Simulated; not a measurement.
# GeP2H (doublet): PBE, r2SCAN, PBE0, B3LYP, wB97M-V, HSE06 over vertical spin and charge gaps and displaced geometries, cc-pVDZ, part 2 of 3

Gaussian basis; cc-pVDZ, all electrons in the functionals.

**12. PBE0, charge 0, doublet**

Contents of in.yaml:

```yaml
crystal:
  periodic: [false, false, false]
  atoms:
    - {symbol: P, position_ang: [0.000000, -0.410687, 1.582284]}
    - {symbol: Ge, position_ang: [-0.000002, -0.284038, -0.577259]}
    - {symbol: P, position_ang: [0.000001, -0.321401, -2.641729]}
    - {symbol: H, position_ang: [0.000002, 1.016125, 1.636704]}
basis:
  gaussian: {orbitals: cc-pVDZ}
magnetization: {spin_polarized: true, initial_magnetization: 1}
hamiltonian: {xc: {name: PBE0}}
output: {orbitals: {seedname: orbitals}}
```

Command:

```console
> dft run in.yaml --threads 1 --pin off --events-out ev --progress --plain --max-ram 2393MiB
```

The log of the run, shortened:

```text
Functional definition: PBE0
  name "PBE0"
  cite "Adamo & Barone, J. Chem. Phys. 110, 6158 (1999) doi:10.1063/1.478522"
  cite "Perdew, Burke & Ernzerhof, Phys. Rev. Lett. 77, 3865 (1996) doi:10.1103/PhysRevLett.77.3865"
  parent pbe
[...]
758 factors; integrals over basis functions are off by at most 1.3e-3 eV
[...]
mean field -75095.48776297 eV, -2759.7082737394 hartree, gradient 4.7e-5 eV, S^2 0.817661; 5 other end points of the search recorded, 0 dependent functions left out
reference -75095.48778492 eV, -2759.7082745459 hartree; 32, 31 occupied and 36, 37 virtual orbitals, 758 factors
Total energy: -75095.48778492 eV, -2759.7082745459 hartree
```

It took 14 s on 1 thread of Intel Xeon at 2.50GHz, shared host.

From the report: ⟨S²⟩ of the determinant 0.818 (pure doublet: 0.75).

**13. PBE0, charge 0, quartet**

in.yaml, as its differences from that of step 12:

```diff
@@ -9,3 +9,3 @@
   gaussian: {orbitals: cc-pVDZ}
-magnetization: {spin_polarized: true, initial_magnetization: 1}
+magnetization: {spin_polarized: true, initial_magnetization: 3}
 hamiltonian: {xc: {name: PBE0}}
```

The command is unchanged.

The log of the run, shortened:

```text
Functional definition: PBE0
  name "PBE0"
  cite "Adamo & Barone, J. Chem. Phys. 110, 6158 (1999) doi:10.1063/1.478522"
  cite "Perdew, Burke & Ernzerhof, Phys. Rev. Lett. 77, 3865 (1996) doi:10.1103/PhysRevLett.77.3865"
  parent pbe
[...]
758 factors; integrals over basis functions are off by at most 1.3e-3 eV
[...]
mean field -75093.11389353 eV, -2759.6210356465 hartree, gradient 2.2e-5 eV, S^2 3.800716; 5 other end points of the search recorded, 0 dependent functions left out
reference -75093.11391661 eV, -2759.6210364946 hartree; 33, 30 occupied and 35, 38 virtual orbitals, 758 factors
Total energy: -75093.11391661 eV, -2759.6210364946 hartree
```

It took 13 s on 1 thread of Intel Xeon at 2.50GHz, shared host.

From the report: ⟨S²⟩ of the determinant 3.801 (pure quartet: 3.75).

From charge 0, doublet: +54.7 kcal/mol.

**14. PBE0, charge 1, triplet**

in.yaml, as its differences from that of step 13:

```diff
@@ -9,4 +9,5 @@
   gaussian: {orbitals: cc-pVDZ}
-magnetization: {spin_polarized: true, initial_magnetization: 3}
+total_charge: 1
+magnetization: {spin_polarized: true, initial_magnetization: 2}
 hamiltonian: {xc: {name: PBE0}}
-output: {orbitals: {seedname: orbitals}}
+output: {forces: true, orbitals: {seedname: orbitals}}
```

Launched as before.

The log of the run:

```text
Functional definition: PBE0
  name "PBE0"
  cite "Adamo & Barone, J. Chem. Phys. 110, 6158 (1999) doi:10.1063/1.478522"
  cite "Perdew, Burke & Ernzerhof, Phys. Rev. Lett. 77, 3865 (1996) doi:10.1103/PhysRevLett.77.3865"
  parent pbe
  parameter a = 0.25
  parameter kappa = 0.804
  parameter beta = 0.06672455060314922
  exchange = (1 - a)*pbe_x(kappa = kappa, mu = beta*pi^2/3) + a*exact_x
  correlation = pbe_c(beta = beta)
758 factors; integrals over basis functions are off by at most 1.3e-3 eV
mean field evaluation 1: about -75085.4345 eV, gradient 1.3e1 eV
mean field evaluation 2: about -75082.1399 eV, gradient 2.3e1 eV
mean field evaluation 4: about -75086.7876 eV, gradient 1.7e0 eV
mean field evaluation 8: about -75086.8866 eV, gradient 9.9e-2 eV
mean field evaluation 16: about -75086.8868 eV, gradient 6.4e-4 eV
mean field evaluation 32: about -75086.0302 eV, gradient 3.7e0 eV
mean field -75086.88677815 eV, -2759.3921933772 hartree, gradient 1.7e-5 eV, S^2 2.072518; 3 other end points of the search recorded, 0 dependent functions left out
the calculation of the forces begins
reference -75086.88679997 eV, -2759.3921941792 hartree; 32, 30 occupied and 36, 38 virtual orbitals, 758 factors
Total energy: -75086.88679997 eV, -2759.3921941792 hartree
Atom 0 at     0.000000    -0.410687     1.582284 Å, force    -0.000001    -0.481283     0.471010 eV/Å
Atom 1 at    -0.000002    -0.284038    -0.577259 Å, force     0.000000     0.172151     1.673622 eV/Å
Atom 2 at     0.000001    -0.321401    -2.641729 Å, force     0.000000    -0.054250    -2.037481 eV/Å
Atom 3 at     0.000002     1.016125     1.636704 Å, force     0.000001     0.363382    -0.107151 eV/Å
Dipole moment:     0.000000     0.140726     0.043958 e Å
```

Wall time 13 s (1 thread of Intel Xeon at 2.50GHz, shared host).

From the report: ⟨S²⟩ of the determinant 2.073 (pure triplet: 2.00).

From charge 0, doublet: +198.3 kcal/mol.

**15. PBE0, displaced geometry v1**

Contents of in.yaml:

```yaml
crystal:
  periodic: [false, false, false]
  atoms:
    - {symbol: P, position_ang: [0.002337, -0.412531, 1.604505]}
    - {symbol: Ge, position_ang: [0.001502, -0.302025, -0.566191]}
    - {symbol: P, position_ang: [0.049469, -0.280078, -2.673274]}
    - {symbol: H, position_ang: [-0.053307, 0.994634, 1.634961]}
basis:
  gaussian: {orbitals: cc-pVDZ}
magnetization: {spin_polarized: true, initial_magnetization: 1}
hamiltonian: {xc: {name: PBE0}}
output: {forces: true, orbitals: {seedname: orbitals}}
```

Same command.

The log of the run:

```text
Functional definition: PBE0
  name "PBE0"
  cite "Adamo & Barone, J. Chem. Phys. 110, 6158 (1999) doi:10.1063/1.478522"
  cite "Perdew, Burke & Ernzerhof, Phys. Rev. Lett. 77, 3865 (1996) doi:10.1103/PhysRevLett.77.3865"
  parent pbe
  parameter a = 0.25
  parameter kappa = 0.804
  parameter beta = 0.06672455060314922
  exchange = (1 - a)*pbe_x(kappa = kappa, mu = beta*pi^2/3) + a*exact_x
  correlation = pbe_c(beta = beta)
759 factors; integrals over basis functions are off by at most 8.8e-4 eV
mean field evaluation 1: about -75094.6060 eV, gradient 9.8e0 eV
mean field evaluation 2: about -75092.2708 eV, gradient 2.0e1 eV
mean field evaluation 4: about -75095.3698 eV, gradient 2.1e0 eV
mean field evaluation 8: about -75095.4662 eV, gradient 2.4e-1 eV
mean field evaluation 16: about -75095.4697 eV, gradient 5.7e-3 eV
mean field evaluation 32: about -75094.9600 eV, gradient 3.1e0 eV
mean field -75095.46965592 eV, -2759.7076083177 hartree, gradient 2.0e-5 eV, S^2 0.823334; 4 other end points of the search recorded, 0 dependent functions left out
the calculation of the forces begins
reference -75095.46967790 eV, -2759.7076091253 hartree; 32, 31 occupied and 36, 37 virtual orbitals, 759 factors
Total energy: -75095.46967790 eV, -2759.7076091253 hartree
Atom 0 at     0.002337    -0.412531     1.604505 Å, force     0.020400    -0.717253    -0.059115 eV/Å
Atom 1 at     0.001502    -0.302025    -0.566191 Å, force     0.031755     0.022914    -0.588984 eV/Å
Atom 2 at     0.049469    -0.280078    -2.673274 Å, force    -0.022833    -0.020622     0.617117 eV/Å
Atom 3 at    -0.053307     0.994634     1.634961 Å, force    -0.029322     0.714960     0.030982 eV/Å
Dipole moment:    -0.011169     0.120775     0.212888 e Å
```

Wall time 15 s (1 thread of Intel Xeon at 2.50GHz, shared host).

From the report: ⟨S²⟩ of the determinant 0.823 (pure doublet: 0.75).

From charge 0, doublet: +0.4 kcal/mol.

**16. PBE0, displaced geometry v2**

Contents of in.yaml:

```yaml
crystal:
  periodic: [false, false, false]
  atoms:
    - {symbol: P, position_ang: [0.064568, -0.386938, 1.573125]}
    - {symbol: Ge, position_ang: [-0.100308, -0.251915, -0.574824]}
    - {symbol: P, position_ang: [-0.023685, -0.321702, -2.647474]}
    - {symbol: H, position_ang: [0.059425, 0.960555, 1.649173]}
basis:
  gaussian: {orbitals: cc-pVDZ}
magnetization: {spin_polarized: true, initial_magnetization: 1}
hamiltonian: {xc: {name: PBE0}}
output: {orbitals: {seedname: orbitals}}
```

The command is unchanged.

The log of the run, shortened:

```text
Functional definition: PBE0
  name "PBE0"
  cite "Adamo & Barone, J. Chem. Phys. 110, 6158 (1999) doi:10.1063/1.478522"
  cite "Perdew, Burke & Ernzerhof, Phys. Rev. Lett. 77, 3865 (1996) doi:10.1103/PhysRevLett.77.3865"
  parent pbe
[...]
757 factors; integrals over basis functions are off by at most 1.1e-3 eV
[...]
mean field -75095.38629551 eV, -2759.7045448788 hartree, gradient 3.2e-5 eV, S^2 0.819265; 4 other end points of the search recorded, 0 dependent functions left out
reference -75095.38631749 eV, -2759.7045456868 hartree; 32, 31 occupied and 36, 37 virtual orbitals, 757 factors
Total energy: -75095.38631749 eV, -2759.7045456868 hartree
```

It took 18 s on 1 thread of Intel Xeon at 2.50GHz, shared host.

From the report: ⟨S²⟩ of the determinant 0.819 (pure doublet: 0.75).

From charge 0, doublet: +2.3 kcal/mol.

**17. B3LYP, charge 0, doublet**

Contents of in.yaml:

```yaml
crystal:
  periodic: [false, false, false]
  atoms:
    - {symbol: P, position_ang: [0.000000, -0.410687, 1.582284]}
    - {symbol: Ge, position_ang: [-0.000002, -0.284038, -0.577259]}
    - {symbol: P, position_ang: [0.000001, -0.321401, -2.641729]}
    - {symbol: H, position_ang: [0.000002, 1.016125, 1.636704]}
basis:
  gaussian: {orbitals: cc-pVDZ}
magnetization: {spin_polarized: true, initial_magnetization: 1}
hamiltonian: {xc: {name: B3LYP}}
```

The command is unchanged.

The log of the run, shortened:

```text
Functional definition: B3LYP
  name "B3LYP"
  cite "Stephens, Devlin, Chabalowski & Frisch, J. Phys. Chem. 98, 11623 (1994) doi:10.1021/j100096a001"
  cite "Becke, Phys. Rev. A 38, 3098 (1988) doi:10.1103/PhysRevA.38.3098"
  cite "Lee, Yang & Parr, Phys. Rev. B 37, 785 (1988) doi:10.1103/PhysRevB.37.785"
  cite "Vosko, Wilk & Nusair, Can. J. Phys. 58, 1200 (1980) doi:10.1139/p80-159"
[...]
758 factors; integrals over basis functions are off by at most 1.3e-3 eV
[...]
mean field -75111.79410296 eV, -2760.3075206812 hartree, gradient 2.5e-5 eV, S^2 0.793674; 1 other end points of the search recorded, 0 dependent functions left out
reference -75111.79432214 eV, -2760.3075287360 hartree; 32, 31 occupied and 36, 37 virtual orbitals, 758 factors
Total energy: -75111.79432214 eV, -2760.3075287360 hartree
```

Wall time 9.5 s (1 thread of Intel Xeon at 2.50GHz, shared host).

From the report: ⟨S²⟩ of the determinant 0.794 (pure doublet: 0.75).

**18. B3LYP, charge 0, quartet**

in.yaml, as its differences from that of step 17:

```diff
@@ -9,3 +9,3 @@
   gaussian: {orbitals: cc-pVDZ}
-magnetization: {spin_polarized: true, initial_magnetization: 1}
+magnetization: {spin_polarized: true, initial_magnetization: 3}
 hamiltonian: {xc: {name: B3LYP}}
```

The command is unchanged.

The log of the run, shortened:

```text
Functional definition: B3LYP
  name "B3LYP"
  cite "Stephens, Devlin, Chabalowski & Frisch, J. Phys. Chem. 98, 11623 (1994) doi:10.1021/j100096a001"
  cite "Becke, Phys. Rev. A 38, 3098 (1988) doi:10.1103/PhysRevA.38.3098"
  cite "Lee, Yang & Parr, Phys. Rev. B 37, 785 (1988) doi:10.1103/PhysRevB.37.785"
  cite "Vosko, Wilk & Nusair, Can. J. Phys. 58, 1200 (1980) doi:10.1139/p80-159"
[...]
758 factors; integrals over basis functions are off by at most 1.3e-3 eV
[...]
mean field -75109.30774859 eV, -2760.2161488433 hartree, gradient 1.1e-5 eV, S^2 3.786055; 5 other end points of the search recorded, 0 dependent functions left out
reference -75109.30797120 eV, -2760.2161570243 hartree; 33, 30 occupied and 35, 38 virtual orbitals, 758 factors
Total energy: -75109.30797120 eV, -2760.2161570243 hartree
```

Wall time 12 s (1 thread of Intel Xeon at 2.50GHz, shared host).

From the report: ⟨S²⟩ of the determinant 3.786 (pure quartet: 3.75).

From charge 0, doublet: +57.3 kcal/mol.

**19. B3LYP, charge 1, triplet**

in.yaml, as its differences from that of step 18:

```diff
@@ -9,3 +9,4 @@
   gaussian: {orbitals: cc-pVDZ}
-magnetization: {spin_polarized: true, initial_magnetization: 3}
+total_charge: 1
+magnetization: {spin_polarized: true, initial_magnetization: 2}
 hamiltonian: {xc: {name: B3LYP}}
```

Launched as before.

The log of the run, shortened:

```text
Functional definition: B3LYP
  name "B3LYP"
  cite "Stephens, Devlin, Chabalowski & Frisch, J. Phys. Chem. 98, 11623 (1994) doi:10.1021/j100096a001"
  cite "Becke, Phys. Rev. A 38, 3098 (1988) doi:10.1103/PhysRevA.38.3098"
  cite "Lee, Yang & Parr, Phys. Rev. B 37, 785 (1988) doi:10.1103/PhysRevB.37.785"
  cite "Vosko, Wilk & Nusair, Can. J. Phys. 58, 1200 (1980) doi:10.1139/p80-159"
[...]
758 factors; integrals over basis functions are off by at most 1.3e-3 eV
[...]
mean field -75103.20772801 eV, -2759.9919772216 hartree, gradient 6.9e-6 eV, S^2 2.049122; 4 other end points of the search recorded, 0 dependent functions left out
reference -75103.20793929 eV, -2759.9919849864 hartree; 32, 30 occupied and 36, 38 virtual orbitals, 758 factors
Total energy: -75103.20793929 eV, -2759.9919849864 hartree
```

Wall time 17 s (1 thread of Intel Xeon at 2.50GHz, shared host).

From the report: ⟨S²⟩ of the determinant 2.049 (pure triplet: 2.00).

From charge 0, doublet: +198.0 kcal/mol.

**20. B3LYP, displaced geometry v1**

Contents of in.yaml:

```yaml
crystal:
  periodic: [false, false, false]
  atoms:
    - {symbol: P, position_ang: [0.002337, -0.412531, 1.604505]}
    - {symbol: Ge, position_ang: [0.001502, -0.302025, -0.566191]}
    - {symbol: P, position_ang: [0.049469, -0.280078, -2.673274]}
    - {symbol: H, position_ang: [-0.053307, 0.994634, 1.634961]}
basis:
  gaussian: {orbitals: cc-pVDZ}
magnetization: {spin_polarized: true, initial_magnetization: 1}
hamiltonian: {xc: {name: B3LYP}}
```

Same command.

The log of the run, shortened:

```text
Functional definition: B3LYP
  name "B3LYP"
  cite "Stephens, Devlin, Chabalowski & Frisch, J. Phys. Chem. 98, 11623 (1994) doi:10.1021/j100096a001"
  cite "Becke, Phys. Rev. A 38, 3098 (1988) doi:10.1103/PhysRevA.38.3098"
  cite "Lee, Yang & Parr, Phys. Rev. B 37, 785 (1988) doi:10.1103/PhysRevB.37.785"
  cite "Vosko, Wilk & Nusair, Can. J. Phys. 58, 1200 (1980) doi:10.1139/p80-159"
[...]
759 factors; integrals over basis functions are off by at most 8.8e-4 eV
[...]
mean field -75111.79193982 eV, -2760.3074411871 hartree, gradient 4.2e-5 eV, S^2 0.796914; 4 other end points of the search recorded, 0 dependent functions left out
reference -75111.79215920 eV, -2760.3074492493 hartree; 32, 31 occupied and 36, 37 virtual orbitals, 759 factors
Total energy: -75111.79215920 eV, -2760.3074492493 hartree
```

Run time: 12 s. Hardware: 1 thread of Intel Xeon at 2.50GHz, shared host.

From the report: ⟨S²⟩ of the determinant 0.797 (pure doublet: 0.75).

From charge 0, doublet: 0.0 kcal/mol.

**21. B3LYP, displaced geometry v2**

Contents of in.yaml:

```yaml
crystal:
  periodic: [false, false, false]
  atoms:
    - {symbol: P, position_ang: [0.064568, -0.386938, 1.573125]}
    - {symbol: Ge, position_ang: [-0.100308, -0.251915, -0.574824]}
    - {symbol: P, position_ang: [-0.023685, -0.321702, -2.647474]}
    - {symbol: H, position_ang: [0.059425, 0.960555, 1.649173]}
basis:
  gaussian: {orbitals: cc-pVDZ}
magnetization: {spin_polarized: true, initial_magnetization: 1}
hamiltonian: {xc: {name: B3LYP}}
```

Same command.

The log of the run, shortened:

```text
Functional definition: B3LYP
  name "B3LYP"
  cite "Stephens, Devlin, Chabalowski & Frisch, J. Phys. Chem. 98, 11623 (1994) doi:10.1021/j100096a001"
  cite "Becke, Phys. Rev. A 38, 3098 (1988) doi:10.1103/PhysRevA.38.3098"
  cite "Lee, Yang & Parr, Phys. Rev. B 37, 785 (1988) doi:10.1103/PhysRevB.37.785"
  cite "Vosko, Wilk & Nusair, Can. J. Phys. 58, 1200 (1980) doi:10.1139/p80-159"
[...]
757 factors; integrals over basis functions are off by at most 1.1e-3 eV
[...]
mean field -75111.69515345 eV, -2760.3038843536 hartree, gradient 4.0e-5 eV, S^2 0.794478; 2 other end points of the search recorded, 0 dependent functions left out
reference -75111.69537235 eV, -2760.3038923981 hartree; 32, 31 occupied and 36, 37 virtual orbitals, 757 factors
Total energy: -75111.69537235 eV, -2760.3038923981 hartree
```

Wall time 13 s (1 thread of Intel Xeon at 2.50GHz, shared host).

From the report: ⟨S²⟩ of the determinant 0.794 (pure doublet: 0.75).

From charge 0, doublet: +2.3 kcal/mol.

(Continued in part 3 of 3.)
